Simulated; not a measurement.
**C₄H₁₃NSi: reading failed and doubtful runs**

3 inputs were typed for C₄H₁₃NSi. Each is run as it stands; the log then has to tell whether the result can be used.

The runs use an electronic-structure code, Gaussian basis; the settings change from run to run.

1 further run of the same task is left out (it didn't finish). Runs told in other sessions of the task aren't counted.

**1. The geometry**

The structure was relaxed beforehand with PBE0-D4 in a triple-zeta def2 set.

SMILES `CCN([SiH3])CC`, 19 atoms, charge 0, spin multiplicity 1.

Atoms are counted from 1 here; the program's logs count them from 0.

Bond lengths: C1–C2 1.515 Å, C1–H7 1.094 Å, C1–H8 1.092 Å, C1–H9 1.092 Å, C2–N3 1.450 Å, C2–H10 1.099 Å, C2–H11 1.101 Å, N3–Si4 1.723 Å, N3–C5 1.452 Å, Si4–H12 1.486 Å, Si4–H13 1.487 Å, Si4–H14 1.496 Å, C5–C6 1.522 Å, C5–H15 1.099 Å, C5–H16 1.093 Å, C6–H17 1.093 Å, C6–H18 1.093 Å, C6–H19 1.092 Å. Angles: C2–C1–H7 111.9°, C2–C1–H8 111.2°, C2–C1–H9 110.0°, H7–C1–H8 108.0°, H7–C1–H9 107.2°, H8–C1–H9 108.5°, C1–C2–N3 113.2°, C1–C2–H10 109.0°, C1–C2–H11 108.8°, N3–C2–H10 107.8°, N3–C2–H11 111.6°, H10–C2–H11 106.1°, C2–N3–Si4 122.3°, C2–N3–C5 114.1°, Si4–N3–C5 119.8°, N3–Si4–H12 106.1°, N3–Si4–H13 112.2°, N3–Si4–H14 114.5° and more.

Geometry (Å):

```xyz
19

C    -1.23303   -0.69367    1.91668
C    -0.17473    0.13166    1.21413
N    -0.33830    0.16571   -0.22661
Si   -0.90233   -1.19428   -1.12149
C     0.44928    1.18941   -0.88893
C     1.95006    0.93544   -0.90929
H    -1.18670   -1.74792    1.62719
H    -2.23535   -0.32467    1.69017
H    -1.08380   -0.64941    2.99739
H    -0.22440    1.16520    1.58319
H     0.81853   -0.24761    1.50099
H    -0.85435   -0.79465   -2.55183
H    -2.29584   -1.56563   -0.75837
H    -0.07984   -2.43297   -0.95255
H     0.24956    2.14961   -0.39356
H     0.08841    1.29292   -1.91593
H     2.47047    1.75040   -1.41910
H     2.17983    0.00518   -1.43578
H     2.36052    0.86112    0.10011
```

**2. Attempt 1**

Contents of in.yaml:

```yaml
crystal:
  periodic: [false, false, false]
  atoms:
    - {symbol: C, position_ang: [-2.712655, -1.526075, 4.216688]}
    - {symbol: C, position_ang: [-0.384403, 0.289644, 2.671076]}
    - {symbol: N, position_ang: [-0.744259, 0.364564, -0.498539]}
    - {symbol: Si, position_ang: [-1.985135, -2.627407, -2.467278]}
    - {symbol: C, position_ang: [0.988408, 2.616690, -1.955654]}
    - {symbol: C, position_ang: [4.290135, 2.057958, -2.000449]}
    - {symbol: H, position_ang: [-2.610738, -3.845433, 3.579819]}
    - {symbol: H, position_ang: [-4.917760, -0.714286, 3.718381]}
    - {symbol: H, position_ang: [-2.384369, -1.428708, 6.594249]}
    - {symbol: H, position_ang: [-0.493691, 2.563439, 3.483026]}
    - {symbol: H, position_ang: [1.800773, -0.544749, 3.302167]}
    - {symbol: H, position_ang: [-1.879565, -1.748225, -5.614014]}
    - {symbol: H, position_ang: [-5.050839, -3.444388, -1.668409]}
    - {symbol: H, position_ang: [-0.175659, -5.352533, -2.095615]}
    - {symbol: H, position_ang: [0.549026, 4.729138, -0.865834]}
    - {symbol: H, position_ang: [0.194512, 2.844421, -4.215042]}
    - {symbol: H, position_ang: [5.435043, 3.850871, -3.122026]}
    - {symbol: H, position_ang: [4.795625, 0.011389, -3.158709]}
    - {symbol: H, position_ang: [5.193153, 1.894455, 0.220244]}
basis:
  gaussian: {orbitals: x2c-TZVPPall}
hamiltonian: {xc: {name: SVWN5}}
scf: {lower_state_search: light}
output: {forces: true}
```

Run with:

```
dft run in.yaml --threads 4 --pin off --events-out ev --progress --plain --max-ram 11315MiB
```

Log, shortened:

```text
Functional definition: SVWN5
  name "SVWN5"
  cite "Dirac, Proc. Camb. Phil. Soc. 26, 376 (1930) doi:10.1017/S0305004100016108"
  cite "Slater, Phys. Rev. 81, 385 (1951) doi:10.1103/PhysRev.81.385"
  cite "Vosko, Wilk & Nusair, Can. J. Phys. 58, 1200 (1980) doi:10.1139/p80-159"
[...]
1944 factors; their error is unknown
[...]
mean field -13585.42047883 eV, -499.2549940681 hartree, gradient 1.7e-5 eV, S^2 0.000000; 10 other end points of the search recorded, 0 dependent functions left out
[...]
reference -13585.42056923 eV, -499.2549973903 hartree; 29, 29 occupied and 350, 350 virtual orbitals, 1944 factors
Total energy: -13585.42056923 eV, -499.2549973903 hartree
Relativity: scalar
Atom 0 at    -2.712655    -1.526075     4.216688 Å, force    -1.025789    -0.815374     0.697036 eV/Å
Atom 1 at    -0.384403     0.289644     2.671076 Å, force     1.156376     0.775390     0.585758 eV/Å
Atom 2 at    -0.744259     0.364564    -0.498539 Å, force     0.219453     0.219112     0.137992 eV/Å
Atom 3 at    -1.985135    -2.627407    -2.467278 Å, force    -0.103140    -0.349873    -0.310900 eV/Å
Atom 4 at     0.988408     2.616690    -1.955654 Å, force    -0.735871     1.091852    -0.562915 eV/Å
Atom 5 at     4.290135     2.057958    -2.000449 Å, force     1.475540    -0.258064    -0.016910 eV/Å
Atom 6 at    -2.610738    -3.845433     3.579819 Å, force    -0.077758     1.934788     0.519784 eV/Å
Atom 7 at    -4.917760    -0.714286     3.718381 Å, force     1.852151    -0.673722     0.415393 eV/Å
Atom 8 at    -2.384369    -1.428708     6.594249 Å, force    -0.260764    -0.064050    -1.981070 eV/Å
Atom 9 at    -0.493691     2.563439     3.483026 Å, force     0.106717    -1.875325    -0.685397 eV/Å
Atom 10 at     1.800773    -0.544749     3.302167 Å, force    -1.797427     0.708527    -0.511113 eV/Å
Atom 11 at    -1.879565    -1.748225    -5.614014 Å, force    -0.036284    -0.274016     1.033442 eV/Å
Atom 12 at    -5.050839    -3.444388    -1.668409 Å, force     0.996184     0.288486    -0.247505 eV/Å
Atom 13 at    -0.175659    -5.352533    -2.095615 Å, force    -0.567072     0.869105    -0.111194 eV/Å
Atom 14 at     0.549026     4.729138    -0.865834 Å, force     0.324475    -1.754126    -0.903453 eV/Å
Atom 15 at     0.194512     2.844421    -4.215042 Å, force     0.630460    -0.187339     1.912795 eV/Å
Atom 16 at     5.435043     3.850871    -3.122026 Å, force    -0.961649    -1.476220     0.923379 eV/Å
Atom 17 at     4.795625     0.011389    -3.158709 Å, force    -0.429114     1.703428     0.963278 eV/Å
Atom 18 at     5.193153     1.894455     0.220244 Å, force    -0.766487     0.137422    -1.858399 eV/Å
Dipole moment:    -0.160441    -0.185305    -0.058801 e Å
```

It took 8.5 s on 4 threads of AMD EPYC 9R45, shared host.

Diagnosis: The run converged, but a converged run isn't a right one. The geometry is stretched to more than twice its size. The shortest distance is 2.40 Å (C1–H8), against 1.09 Å in the relaxed molecule. Its energy is no property of the relaxed molecule. To mend it, use the relaxed coordinates.

**3. Attempt 2**

Contents of in.yaml:

```yaml
crystal:
  periodic: [false, false, false]
  atoms:
    - {symbol: C, position_ang: [-1.233025, -0.693671, 1.916677]}
    - {symbol: C, position_ang: [-0.174729, 0.131656, 1.214126]}
    - {symbol: N, position_ang: [-0.338300, 0.165711, -0.226609]}
    - {symbol: Si, position_ang: [-0.902334, -1.194276, -1.121490]}
    - {symbol: C, position_ang: [0.449276, 1.189405, -0.888934]}
    - {symbol: C, position_ang: [1.950061, 0.935435, -0.909295]}
    - {symbol: H, position_ang: [-1.186699, -1.747924, 1.627190]}
    - {symbol: H, position_ang: [-2.235346, -0.324675, 1.690173]}
    - {symbol: H, position_ang: [-1.083804, -0.649413, 2.997386]}
    - {symbol: H, position_ang: [-0.224405, 1.165200, 1.583194]}
    - {symbol: H, position_ang: [0.818533, -0.247613, 1.500985]}
    - {symbol: H, position_ang: [-0.854348, -0.794648, -2.551825]}
    - {symbol: H, position_ang: [-2.295836, -1.565631, -0.758368]}
    - {symbol: H, position_ang: [-0.079845, -2.432970, -0.952552]}
    - {symbol: H, position_ang: [0.249557, 2.149608, -0.393561]}
    - {symbol: H, position_ang: [0.088415, 1.292919, -1.915928]}
    - {symbol: H, position_ang: [2.470474, 1.750396, -1.419103]}
    - {symbol: H, position_ang: [2.179830, 0.005177, -1.435777]}
    - {symbol: H, position_ang: [2.360524, 0.861116, 0.100111]}
basis:
  gaussian: {orbitals: "6-311G**"}
magnetization: {spin_polarized: true, initial_magnetization: 2}
hamiltonian: {xc: {name: wB97M-V}}
scf: {lower_state_search: off}
output: {forces: true}
```

Launched as before.

Log:

```text
Error: <dir> can't be read: No such file or directory (os error 2)
```

Wall time 0.05 s (4 threads of AMD EPYC 9R45, shared host).

**Diagnosis.** Nothing was computed: the input was turned down at the start. Its message: «<dir> can't be read: No such file or directory (os error 2)» The program finds no basis under the name given. What to do: choose a basis that the program's library holds for every element. The input also asks for charge 0 and multiplicity 3, not those of the species named; set them back first.

**4. Attempt 3**

Contents of in.yaml:

```yaml
crystal:
  periodic: [false, false, false]
  atoms:
    - {symbol: C, position_ang: [-0.863117, -0.416202, 1.341674]}
    - {symbol: C, position_ang: [-0.104837, 0.078994, 0.849888]}
    - {symbol: N, position_ang: [-0.202980, 0.115998, -0.135965]}
    - {symbol: Si, position_ang: [-0.541400, -0.835993, -0.672894]}
    - {symbol: C, position_ang: [0.269566, 0.832583, -0.533360]}
    - {symbol: C, position_ang: [1.170037, 0.654805, -0.636506]}
    - {symbol: H, position_ang: [-0.712019, -1.048755, 1.139033]}
    - {symbol: H, position_ang: [-1.341207, -0.194805, 1.014104]}
    - {symbol: H, position_ang: [-0.650282, -0.389648, 1.798432]}
    - {symbol: H, position_ang: [-0.134643, 0.815640, 0.949916]}
    - {symbol: H, position_ang: [0.491120, -0.173329, 1.050689]}
    - {symbol: H, position_ang: [-0.512609, -0.556254, -1.531095]}
    - {symbol: H, position_ang: [-1.607085, -1.095942, -0.455021]}
    - {symbol: H, position_ang: [-0.055891, -1.459782, -0.666787]}
    - {symbol: H, position_ang: [0.149734, 1.289765, -0.236136]}
    - {symbol: H, position_ang: [0.053049, 0.905043, -1.149557]}
    - {symbol: H, position_ang: [1.729332, 1.050237, -0.993372]}
    - {symbol: H, position_ang: [1.307898, 0.003106, -1.005044]}
    - {symbol: H, position_ang: [1.652367, 0.516669, 0.070078]}
basis:
  gaussian: {orbitals: def2-TZVP}
magnetization: {spin_polarized: true, initial_magnetization: 0}
hamiltonian: {xc: {name: HF}}
correlation: {method: rpa}
```

Launched as before.

Log:

```text
Functional definition: HF
  name "HF"
  cite "Fock, Z. Phys. 61, 126 (1930) doi:10.1007/BF01340294"
  parent pbe
  exchange = exact_x
  correlation = 0
1790 factors; integrals over basis functions are off by at most 1.0e-3 eV
mean field evaluation 1: about -13454.0683 eV, gradient 1.0e2 eV
mean field evaluation 2: about -13454.0855 eV, gradient 1.0e2 eV
mean field evaluation 4: about -13484.8599 eV, gradient 9.0e0 eV
mean field evaluation 8: about -13485.1857 eV, gradient 1.1e-1 eV
mean field -13485.18584514 eV, -495.5714392217 hartree, gradient 3.2e-6 eV, S^2 0.000000; 0 other end points of the search recorded, 0 dependent functions left out
10 core orbitals not correlated: weight in the atoms' cores, before any rotation towards them, 0.999 or more for the frozen orbitals, at most 0.000 for the correlated occupied ones
reference -13485.18584514 eV, -495.5714392217 hartree; 19, 19 occupied and 241, 241 virtual orbitals, 1790 factors
Total energy: -13520.45654233 eV, -496.8676134359 hartree
```

Run time: 4.2 s. Hardware: 4 threads of AMD EPYC 9R45, shared host; peak memory 1.1 GiB.

**Diagnosis.** It ended without an error, which proves nothing about the input. The geometry is squeezed well below its size. The shortest distance is 0.50 Å (C1–H9), against 1.09 Å in the relaxed molecule. Its energy is no property of the relaxed molecule. Fix: use the relaxed coordinates.

**5. Summary**

```tsv
attempt	level	ended	cause	time
1	SVWN5/x2c-TZVPPall	converged	the geometry is stretched to more than twice its size	8.5 s
2	wB97M-V/6-311G**	refused	the program finds no basis under the name given	0.05 s
3	RPA/def2-TZVP	converged	the geometry is squeezed well below its size	4.2 s
```

**Reading.** 2 converged, 1 refused. A refusal costs next to no computing time. The dangerous case is the input that converges on a wrong geometry, charge, spin, basis or grid: often only a look at the input shows it.
